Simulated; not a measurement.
**NbRu: response to strain**

Aim: deform NbRu (zz strain of +1 %) and compute stress, forces and field gradients with LAPW, PAW and all-electron datasets made for the crystal.

Method: DFT PBEsol, scalar-relativistic.

### Step 1. Starting point

It takes space group P4/mmm (No. 123, tetragonal). Conventional cell: a = 3.000 Å, b = 3.000 Å, c = 3.380 Å, α = 90.00°, β = 90.00°, γ = 90.00°. Around Nb (site symmetry 4/mmm) lie 8 Ru at 2.71 Å and 4 Nb at 3.00 Å. Around Ru (site symmetry 4/mmm) lie 8 Nb at 2.71 Å and 4 Ru at 3.00 Å.

Coordinates:

```xyz
2
Lattice="3.0000 0.0000 0.0000 0.0000 3.0000 0.0000 0.0000 0.0000 3.3800" Properties=species:S:1:pos:R:3 pbc="T T T"
Nb    0.0000    0.0000    0.0000
Ru    1.5000    1.5000    1.6900
```

Atoms are numbered in the order of the input: Nb1, Ru2.

### Step 2. After the deformation

Space group P4/mmm before, P4/mmm after.

### Step 3. Full-potential LAPW

File input.yaml:

```yaml
crystal:
  lattice:
    - [3.0, 0.0, 0.0]
    - [0.0, 3.0, 0.0]
    - [0.0, 0.0, 3.4138]
  atoms:
    - { symbol: Nb, position: [0.0, 0.0, 0.0] }
    - { symbol: Ru, position: [0.5, 0.5, 0.5] }
kpoints:
  mp_grid: { grid: [11, 11, 10] }
  band_path:
    path:
      - [0.0, 0.0, 0.0]
      - [0.0, 0.5, 0.0]
      - [0.5, 0.5, 0.0]
      - [0.0, 0.0, 0.0]
      - [0.0, 0.0, 0.5]
      - [0.0, 0.5, 0.5]
      - [0.5, 0.5, 0.5]
      - [0.0, 0.0, 0.5]
      - [0.0, 0.5, 0.0]
    npoints: 5
scf:
  occupations: { method: fermi_dirac, width: 0.05 }
hamiltonian:
  xc: pbesol
  pseudopotentials: { kind: all_electron, lapw: { basis_error: 0.0005 } }
output:
  forces: true
  stress: true
  eigenvalues: true
```

The run is started by

```bash
$ dft run input.yaml --threads 1 --pin off --max-ram 3072MiB --backend cpu --events-out ev --progress --plain --runs-dir out
```

The program printed, cut to the lines that bear on the results:

```text
LAPW: plane waves up to 8.460 Å⁻¹, error target 5.0e-4 eV per atom; small_component_spin mean_spin; Nb in spheres of 1.335 Å, 31 of its electrons in bands, Dirac shells []; Ru in spheres of 1.388 Å, 26 of its electrons in bands, Dirac shells []
[...]
Pseudopotentials: kind: all_electron
Pseudopotential: Nb, LAPW, valence charge 31, Koelling and Harmon's equation, gaussian nucleus
Pseudopotential: Ru, LAPW, valence charge 26, Koelling and Harmon's equation, gaussian nucleus
Functional definition: PBEsol
[...]
Crystal: 2 atoms, lattice volume = 30.724 Å³
Basis set: ecut = 272.7137759048133 eV, 305 PW (Γ), exchange–correlation at level 2
Bands: 35, of which v1, the nominal top of the filled ones, is band 29 counted from 1 (28 counted from 0)
Symmetry: 16 space group operations
Space group: P4/mmm (ITA 123), of the structure as read, at distance tolerance 3.1e-5 Å
k-points: 126 of 1210
[...]
SCF iter   1: F=—  HF=-227123.445877 eV  |F-HF|=—  |Δ(HF+E_count)|=         —  Δρ=5.44e-2  dr2=8.80e-1  ethr=1.54e-3  ⟨swp⟩=2.0  Hψ=27152  notcnv=0
[...]
the basis was enlarged: its passes take 517.8 KiB over the memory plan, 1 of 1 planned eigensolver slots
[...]
SCF iter  10: F=-227122.268816 eV  HF=-227122.268816 eV  |F-HF|=2.56e-8  |Δ(HF+E_count)|=   1.10e-7  Δρ=1.14e-5  dr2=4.60e-8  ethr=1.10e-9  ⟨swp⟩=2.0  Hψ=12994  notcnv=0
[...]
NSCF: frozen V_eff on 41 k-points
SCF converged after 10 iterations
Free energy (F): -227122.268816 eV
[...]
E sigma→0 (E₀):  -227122.257610 eV
Entropy (-TS):   -0.022412 eV (-11.206 meV/atom)
Fermi energy:    23.538049 eV
[...]
--- Forces (eV/Å), atoms counted from 1 ---
  atom   1  Nb     0.00000000     0.00000000     0.00000000
  atom   2  Ru    -0.00000000     0.00000000     0.00000000
[...]
--- Stress (GPa, compression-positive) ---
        2.243656       0.000000       0.000000
        0.000000       2.243656       0.000000
        0.000000       0.000000       1.366251
  P = ⅓ Tr σ = 1.9512 GPa (19.512 kbar)
--- Band table (eV; the first three rows and the last of 126) ---
[...]
```

Wall time 44 s (1 thread of Arm Neoverse V2, shared host); peak memory 0.6 GiB.

This run gives: pressure 1.95 GPa; no gap.

### Step 4. PAW with frozen cores

File input.yaml:

```yaml
crystal:
  lattice:
    - [3.0, 0.0, 0.0]
    - [0.0, 3.0, 0.0]
    - [0.0, 0.0, 3.4138]
  atoms:
    - { symbol: Nb, position: [0.0, 0.0, 0.0] }
    - { symbol: Ru, position: [0.5, 0.5, 0.5] }
kpoints:
  mp_grid: { grid: [11, 11, 10] }
scf:
  occupations: { method: fermi_dirac, width: 0.05 }
hamiltonian:
  xc: pbesol
  pseudopotentials: { kind: paw }
output:
  forces: true
  stress: true
  eigenvalues: true
  efg: { contact_densities: true }
```

The run is started by

```bash
$ dft run input.yaml --threads 1 --pin off --max-ram 3072MiB --backend cpu --events-out ev --progress --plain --runs-dir out
```

The program printed, cut to the lines that bear on the results:

```text
Nb, Ru: output.efg is read without spin–orbit coupling, which moves field gradients at and beside such atoms by some per cent and up to a factor of two; PAW files take it under magnetization.noncollinear and magnetization.spin_orbit
[...]
Pseudopotentials: kind: paw
Pseudopotential: Nb, paw, valence charge 13, recommended cutoff 420 eV (normal)
Pseudopotential: Ru, paw, valence charge 16, recommended cutoff 420 eV (normal)
Functional definition: PBEsol
[...]
Crystal: 2 atoms, lattice volume = 30.724 Å³
Basis set: ecut = 420 eV, 595 PW (Γ), exchange–correlation on 48×48×48 points (8 copies of the dense FFT grid, shifted against one another)
Bands: 19, of which v1, the nominal top of the filled ones, is band 15 counted from 1 (14 counted from 0)
Symmetry: 16 space group operations
Space group: P4/mmm (ITA 123), of the structure as read, at distance tolerance 3.1e-5 Å
k-points: 126 of 1210
[...]
  atom   1  Nb     0.00000000     0.00000000     0.00000000
  atom   2  Ru     0.00000000    -0.00000000     0.00000000
[...]
--- Stress (GPa, compression-positive) ---
        2.248746       0.000000       0.000000
        0.000000       2.248746       0.000000
        0.000000       0.000000       1.396935
  P = ⅓ Tr σ = 1.9648 GPa (19.648 kbar)
--- PAW observables at the nuclei: V_zz in 10²¹ V/m², potentials from the cell's mean, atoms counted from 1 ---
  atom   1  Nb V_zz =    +0.048511   η = 0.0000   by run symmetry: allowed
            electrostatic potential = -6147.752286 V   contact ρ = 540054.066085 e/Å³
  atom   2  Ru V_zz =    +3.549274   η = 0.0000   by run symmetry: allowed
            electrostatic potential = -6803.406494 V   contact ρ = 718386.912053 e/Å³
--- Band table (eV; the first three rows and the last of 126) ---
  k-point 0: bands = ["-51.4427", "-33.8882", "-21.4877", "-21.4017", "-21.4017", "-9.8970", "-9.6806", "-9.6806", "13.8148", "15.4404", "15.7136", "18.9710", "18.9710", "20.0438", "21.4712", "23.0343", "25.1051", "25.3159", "25.3159"]
[...]
```

It took 5.5 s on 1 thread of Arm Neoverse V2, shared host; peak memory 0.41 GiB.

In short: pressure 1.96 GPa; no gap; Vzz Nb1 0.05 (η = 0.00), Ru2 3.55 (η = 0.00) (10²¹ V/m²).

### Step 5. Datasets made for this crystal

Changes to input.yaml since step 4:

```diff
@@ -14,3 +14,3 @@
   xc: pbesol
-  pseudopotentials: { kind: paw }
+  pseudopotentials: { kind: all_electron, datasets: crystal }
 output:
```

The run is started by

```bash
$ dft run input.yaml --threads 1 --pin off --max-ram 3072MiB --backend cpu --events-out ev --progress --plain --runs-dir out
```

The program printed, cut to the lines that bear on the results:

```text
[...]
band count auto-derived: 21 (N_el = 29.0; filled up to band 15; 19 by the electrons, moments and atoms)
Nb, Ru: output.efg is read without spin–orbit coupling, which moves field gradients at and beside such atoms by some per cent and up to a factor of two; PAW files take it under magnetization.noncollinear and magnetization.spin_orbit
[...]
Pseudopotentials: kind: all_electron
Pseudopotential: Nb, paw, valence charge 13, recommended cutoff 260 eV (normal), Koelling and Harmon's equation, gaussian nucleus
Pseudopotential: Ru, paw, valence charge 16, recommended cutoff 260 eV (normal), Koelling and Harmon's equation, gaussian nucleus
Functional definition: PBEsol
[...]
Crystal: 2 atoms, lattice volume = 30.724 Å³
Basis set: ecut = 260 eV, 277 PW (Γ), exchange–correlation on 32×32×36 points (8 copies of the dense FFT grid, shifted against one another)
[...]
  atom   1  Nb     0.00000000     0.00000000     0.00000000
  atom   2  Ru    -0.00000000     0.00000000     0.00000000
[...]
--- Stress (GPa, compression-positive) ---
        2.244687       0.000000       0.000000
        0.000000       2.244687       0.000000
        0.000000       0.000000       1.368133
  P = ⅓ Tr σ = 1.9525 GPa (19.525 kbar)
--- PAW observables at the nuclei: V_zz in 10²¹ V/m², potentials from the cell's mean, atoms counted from 1 ---
  atom   1  Nb V_zz =    +0.061081   η = 0.0000   by run symmetry: allowed
            electrostatic potential = -6145.918620 V   contact ρ = 540109.005997 e/Å³
  atom   2  Ru V_zz =    +3.690870   η = 0.0000   by run symmetry: allowed
            electrostatic potential = -6801.703139 V   contact ρ = 718415.395270 e/Å³
--- Band table (eV; the first three rows and the last of 126) ---
  k-point 0: bands = ["-49.1771", "-31.6303", "-19.2225", "-19.1369", "-19.1369", "-7.6367", "-7.4204", "-7.4204", "16.0704", "17.6967", "17.9697", "21.2286", "21.2286", "22.3015", "23.7305", "25.2938", "27.3647", "27.5756", "27.5756"]
[...]
```

Wall time 16 s (1 thread of Arm Neoverse V2, shared host); peak memory 0.66 GiB.

Result: pressure 1.95 GPa; no gap; Vzz Nb1 0.06 (η = 0.00), Ru2 3.69 (η = 0.00) (10²¹ V/m²).

### Step 6. Side by side

Stress (GPa, compression positive):

```tsv
method	xx	yy	zz	yz	xz	xy
LAPW	2.24	2.24	1.37	0.00	0.00	0.00
PAW	2.25	2.25	1.40	0.00	0.00	0.00
crystal datasets	2.24	2.24	1.37	0.00	0.00	0.00
```

| method | pressure (GPa) | Vzz Nb1 (10²¹ V/m²) | Vzz Ru2 (10²¹ V/m²) | SCF cycles, all passes |
| --- | --- | --- | --- | --- |
| LAPW | 1.95 | – | – | 10 |
| PAW | 1.96 | 0.05 | 3.55 | 6 |
| crystal datasets | 1.95 | 0.06 | 3.69 | 11 |

### Step 7. Outcome

| quantity | value |
| --- | --- |
| pressure | LAPW 1.95, PAW 1.96, crystal datasets 1.95 GPa |
| largest shear or deviatoric stress (LAPW) | 0.58 GPa |

The largest part of the stress beyond the pressure is 0.58 GPa in size, in the zz component; the atoms are carried along and not relaxed. No run of the undeformed cell stands beside it, so the pressure holds what the given cell had before the change. PAW: stress within 0.03 GPa of LAPW. Crystal datasets: stress within 0.01 GPa of LAPW.
